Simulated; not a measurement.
# CH5NO3W: one molecule under many settings, part 2 of 2

Gaussian basis; the settings change from run to run.

## Step 6: wPBEh/def2-TZVPP

File in.yaml:

```yaml
crystal:
  periodic: [false, false, false]
  atoms:
    - {symbol: C, position_ang: [-2.130356, 0.406548, -0.189896]}
    - {symbol: O, position_ang: [-0.852204, -0.175968, -0.233083]}
    - {symbol: W, position_ang: [0.932358, 0.303774, 0.030586]}
    - {symbol: N, position_ang: [2.025540, -1.292012, 0.216831]}
    - {symbol: O, position_ang: [1.495030, 1.201976, -1.311662]}
    - {symbol: O, position_ang: [1.058485, 1.241652, 1.454279]}
    - {symbol: H, position_ang: [-2.278208, 1.059125, -1.054799]}
    - {symbol: H, position_ang: [-2.259201, 0.988768, 0.726990]}
    - {symbol: H, position_ang: [-2.876262, -0.390752, -0.214923]}
    - {symbol: H, position_ang: [2.585221, -1.668290, -0.533395]}
    - {symbol: H, position_ang: [2.299589, -1.674800, 1.109081]}
basis:
  gaussian: {orbitals: def2-TZVPP}
hamiltonian: {xc: {name: wPBEh}}
output: {forces: true}
```

Launch:

```bash
$ dft run in.yaml --threads 2 --pin off --events-out ev --progress --plain --max-ram 31744MiB --backend cuda --devices 0, --max-vram 18GiB
```

What it wrote:

```text
Functional definition: wPBEh
  name "wPBEh"
  cite "Heyd, Scuseria & Ernzerhof, J. Chem. Phys. 118, 8207 (2003) doi:10.1063/1.1564060"
  cite "Krukau, Vydrov, Izmaylov & Scuseria, J. Chem. Phys. 125, 224106 (2006) doi:10.1063/1.2404663"
  cite "Heyd & Scuseria, J. Chem. Phys. 120, 7274 (2004) doi:10.1063/1.1668634"
  cite "Ernzerhof & Perdew, J. Chem. Phys. 109, 3313 (1998) doi:10.1063/1.476928"
  cite "Perdew, Burke & Ernzerhof, Phys. Rev. Lett. 77, 3865 (1996) doi:10.1103/PhysRevLett.77.3865"
  parent pbe
  parameter a = 0.25
  parameter omega = 0.11/bohr
  exchange = wpbe_x - a*pbe_x_sr(omega) + a*exact_x_sr(omega)
  correlation = pbe_c
1483 factors; their error is unknown
126 factors; integrals over basis functions are off by at most 3.2e-7 eV
mean field evaluation 1: about -10550.8181 eV, gradient 1.2e2 eV
mean field evaluation 2: about -10381.9302 eV, gradient 3.2e2 eV
mean field evaluation 4: about -10572.9888 eV, gradient 3.6e1 eV
mean field evaluation 8: about -10575.1551 eV, gradient 7.5e-1 eV
mean field evaluation 16: about -10575.1767 eV, gradient 8.4e-4 eV
mean field -10575.17667326 eV, -388.6305746299 hartree, gradient 4.1e-5 eV, S^2 0.000000; 0 other end points of the search recorded, 0 dependent functions left out
the calculation of the forces begins
reference -10575.17671999 eV, -388.6305763473 hartree; 28, 28 occupied and 253, 253 virtual orbitals, 1483 factors
Total energy: -10575.17671999 eV, -388.6305763473 hartree
Atom 0 at    -2.130356     0.406548    -0.189896 Å, force    -0.073766     0.014452    -0.003289 eV/Å
Atom 1 at    -0.852204    -0.175968    -0.233083 Å, force     0.006099     0.000671    -0.000480 eV/Å
Atom 2 at     0.932358     0.303774     0.030586 Å, force     0.046548     0.081290     0.002239 eV/Å
Atom 3 at     2.025540    -1.292012     0.216831 Å, force     0.033565    -0.032847     0.005985 eV/Å
Atom 4 at     1.495030     1.201976    -1.311662 Å, force    -0.014940    -0.026069     0.036611 eV/Å
Atom 5 at     1.058485     1.241652     1.454279 Å, force    -0.003553    -0.025174    -0.037795 eV/Å
Atom 6 at    -2.278208     1.059125    -1.054799 Å, force    -0.000722    -0.023517     0.031683 eV/Å
Atom 7 at    -2.259201     0.988768     0.726990 Å, force     0.000361    -0.020829    -0.033078 eV/Å
Atom 8 at    -2.876262    -0.390752    -0.214923 Å, force     0.018310     0.030347     0.000949 eV/Å
Atom 9 at     2.585221    -1.668290    -0.533395 Å, force    -0.012155     0.000514     0.034610 eV/Å
Atom 10 at     2.299589    -1.674800     1.109081 Å, force     0.000253     0.001164    -0.037434 eV/Å
Dipole moment:    -0.270624    -0.702028     0.035792 e Å
```

Run time: 2.5 s. Hardware: 1 × H100 (card shared with other runs) with 2 threads of AMD EPYC 7R13, shared host; peak host memory 0.89 GiB.

Largest force 0.094 eV/Å, dipole 3.62 D.

## Step 7: MP2/def2-SVP

Set apart from the defaults: charge -1, multiplicity 2, coordinates scaled by 0.92, finite nuclei, a point charge of -1.00 e beside it, high accuracy.

File in.yaml:

```yaml
crystal:
  periodic: [false, false, false]
  atoms:
    - {symbol: C, position_ang: [-1.959927, 0.374024, -0.174704]}
    - {symbol: O, position_ang: [-0.784028, -0.161891, -0.214436]}
    - {symbol: W, position_ang: [0.857769, 0.279472, 0.028140]}
    - {symbol: N, position_ang: [1.863497, -1.188651, 0.199485]}
    - {symbol: O, position_ang: [1.375428, 1.105818, -1.206729]}
    - {symbol: O, position_ang: [0.973806, 1.142319, 1.337937]}
    - {symbol: H, position_ang: [-2.095952, 0.974395, -0.970415]}
    - {symbol: H, position_ang: [-2.078465, 0.909666, 0.668830]}
    - {symbol: H, position_ang: [-2.646161, -0.359492, -0.197729]}
    - {symbol: H, position_ang: [2.378403, -1.534827, -0.490724]}
    - {symbol: H, position_ang: [2.115621, -1.540816, 1.020354]}
basis:
  gaussian: {orbitals: def2-SVP, nuclear_model: gaussian, point_charges: [{charge: -1.00, position_ang: [5.787, -0.491, 0.721]}]}
total_charge: -1
magnetization: {spin_polarized: true, initial_magnetization: 1}
hamiltonian: {xc: {name: HF}}
correlation: {method: mp2}
accuracy: high
```

Launch:

```bash
$ dft run in.yaml --threads 2 --pin off --events-out ev --progress --plain --max-ram 31744MiB --backend cpu
```

What it wrote:

```text
Functional definition: HF
  name "HF"
  cite "Fock, Z. Phys. 61, 126 (1930) doi:10.1007/BF01340294"
  parent pbe
  exchange = exact_x
  correlation = 0
3010 factors; integrals over basis functions are off by at most 3.4e-8 eV
mean field evaluation 1: about -10488.6875 eV, gradient 4.4e1 eV
mean field evaluation 2: about -10488.9950 eV, gradient 4.4e1 eV
mean field evaluation 4: about -10496.3768 eV, gradient 5.0e0 eV
mean field evaluation 8: about -10496.5573 eV, gradient 5.8e-1 eV
mean field evaluation 16: about -10496.5828 eV, gradient 6.1e-4 eV
mean field evaluation 32: about -10496.5828 eV, gradient 2.3e-8 eV
mean field evaluation 64: about -10489.1197 eV, gradient 4.0e1 eV
mean field evaluation 96: about -10496.5737 eV, gradient 1.9e-1 eV
mean field evaluation 128: about -10496.5828 eV, gradient 2.0e-5 eV
mean field -10496.58281765 eV, -385.7423037093 hartree, gradient 5.7e-8 eV, S^2 0.751181; 9 other end points of the search recorded, 0 dependent functions left out
5 core orbitals not correlated: weight in the atoms' cores, before any rotation towards them, 1.000 or more for the frozen orbitals, at most 0.000 for the correlated occupied ones
reference -10496.58281765 eV, -385.7423037093 hartree; 24, 23 occupied and 98, 99 virtual orbitals, 3010 factors
second order -33.86966927 eV of doubles, -0.00000000 eV of singles
Total energy: -10530.45248692 eV, -386.9869910972 hartree
```

Wall time 20 s (2 threads of AMD EPYC 7R13, shared host); peak memory 0.82 GiB.

⟨S²⟩ 0.751.

## Step 8: SPW92/def2-mTZVPP

Set apart from the defaults: charge +1, multiplicity 2, restricted open-shell orbitals.

File in.yaml:

```yaml
crystal:
  periodic: [false, false, false]
  atoms:
    - {symbol: C, position_ang: [-2.130356, 0.406548, -0.189896]}
    - {symbol: O, position_ang: [-0.852204, -0.175968, -0.233083]}
    - {symbol: W, position_ang: [0.932358, 0.303774, 0.030586]}
    - {symbol: N, position_ang: [2.025540, -1.292012, 0.216831]}
    - {symbol: O, position_ang: [1.495030, 1.201976, -1.311662]}
    - {symbol: O, position_ang: [1.058485, 1.241652, 1.454279]}
    - {symbol: H, position_ang: [-2.278208, 1.059125, -1.054799]}
    - {symbol: H, position_ang: [-2.259201, 0.988768, 0.726990]}
    - {symbol: H, position_ang: [-2.876262, -0.390752, -0.214923]}
    - {symbol: H, position_ang: [2.585221, -1.668290, -0.533395]}
    - {symbol: H, position_ang: [2.299589, -1.674800, 1.109081]}
basis:
  gaussian: {orbitals: def2-mTZVPP}
total_charge: 1
magnetization: {spin_polarized: false, initial_magnetization: 1}
hamiltonian: {xc: {name: SPW92}}
output: {forces: true}
```

Launched as before.

What it wrote:

```text
Functional definition: SPW92
  name "SPW92"
  cite "Dirac, Proc. Camb. Phil. Soc. 26, 376 (1930) doi:10.1017/S0305004100016108"
  cite "Slater, Phys. Rev. 81, 385 (1951) doi:10.1103/PhysRev.81.385"
  cite "Perdew & Wang, Phys. Rev. B 45, 13244 (1992) doi:10.1103/PhysRevB.45.13244"
  exchange = slater_x
  correlation = pw_c
1423 factors; their error is unknown
mean field evaluation 1: about -10466.3097 eV, gradient 1.5e2 eV
mean field evaluation 2: about -10078.6748 eV, gradient 3.8e2 eV
mean field evaluation 4: about -10488.7663 eV, gradient 8.7e1 eV
mean field evaluation 8: about -10503.4519 eV, gradient 2.1e1 eV
mean field evaluation 16: about -10466.3108 eV, gradient 1.5e2 eV
mean field evaluation 32: about -10504.5626 eV, gradient 7.1e-6 eV
mean field evaluation 64: about -10504.5034 eV, gradient 4.9e-1 eV
mean field evaluation 96: about -10504.3898 eV, gradient 4.9e0 eV
mean field evaluation 128: about -10478.2282 eV, gradient 3.1e1 eV
mean field -10504.56258006 eV, -386.0355545691 hartree, gradient 7.1e-6 eV, S^2 0.750000; 8 other end points of the search recorded, 0 dependent functions left out
the calculation of the forces begins
reference -10504.56261615 eV, -386.0355558952 hartree; 28, 27 occupied and 148, 149 virtual orbitals, 1423 factors
Total energy: -10504.56261615 eV, -386.0355558952 hartree
Atom 0 at    -2.130356     0.406548    -0.189896 Å, force     0.586016    -0.437151     0.889707 eV/Å
Atom 1 at    -0.852204    -0.175968    -0.233083 Å, force    -0.864373     0.417995    -0.450004 eV/Å
Atom 2 at     0.932358     0.303774     0.030586 Å, force    -0.445551    -0.841351     0.078862 eV/Å
Atom 3 at     2.025540    -1.292012     0.216831 Å, force    -0.134703     0.380158     0.009132 eV/Å
Atom 4 at     1.495030     1.201976    -1.311662 Å, force     0.269720     0.588048    -0.669243 eV/Å
Atom 5 at     1.058485     1.241652     1.454279 Å, force     0.232259     0.683721     0.714283 eV/Å
Atom 6 at    -2.278208     1.059125    -1.054799 Å, force    -0.045799     0.222062    -0.650341 eV/Å
Atom 7 at    -2.259201     0.988768     0.726990 Å, force     0.055853     0.273942     0.261767 eV/Å
Atom 8 at    -2.876262    -0.390752    -0.214923 Å, force    -0.311511    -0.408159    -0.294597 eV/Å
Atom 9 at     2.585221    -1.668290    -0.533395 Å, force     0.485363    -0.419031    -0.725707 eV/Å
Atom 10 at     2.299589    -1.674800     1.109081 Å, force     0.172727    -0.460235     0.836141 eV/Å
Dipole moment:    -0.471618    -0.863743     0.036449 e Å
```

Wall time 14 s (2 threads of AMD EPYC 7R13, shared host).

Largest force 1.152 eV/Å.

## Step 9: All runs side by side

```csv
level,charge,multiplicity,geometry,functions,energy (eV),time
LC-wPBE/def2-SVPD,0,1,shaken,184,-10566.373,3.7 s
MP2/ANO-RCC-VTZP,0,1,scaled,324,-447993.509,2.1 min
PBE0-DH/def2-SVPD,0,1,relaxed,184,-10561.123,57 s
wB97X-V/ANO-RCC-VTZP,0,3,relaxed,324,-448095.251,3 min
wPBEh/def2-TZVPP,0,1,relaxed,281,-10575.177,2.5 s
MP2/def2-SVP,-1,2,"scaled, point charge",127,-10530.452,20 s
SPW92/def2-mTZVPP,1,2,relaxed,176,-10504.563,14 s
```

## Step 10: Outcome

This closing draws on all 2 parts.

| quantity | value |
| --- | --- |
| runs | 7 |
| quickest | wPBEh/def2-TZVPP, 2.5 s |
| slowest | wB97X-V/ANO-RCC-VTZP, 3 min |
| spread of total energies, same state and geometry | 14.1 eV |
| dipole, same state and geometry | 3.53 to 3.62 D |

wB97X-V/ANO-RCC-VTZP took 74 times as long as wPBEh/def2-TZVPP. The jobs differ in tasks and options as well as level. The totals spread over 14 eV; they can't be compared across methods or bases. At the PBE0-D4/def2-TZVP geometry and in the same state, the sound runs without point charges leave forces up to 0.32 eV/Å (PBE0-DH/def2-SVPD), against 4.1 eV/Å where the atoms were moved.
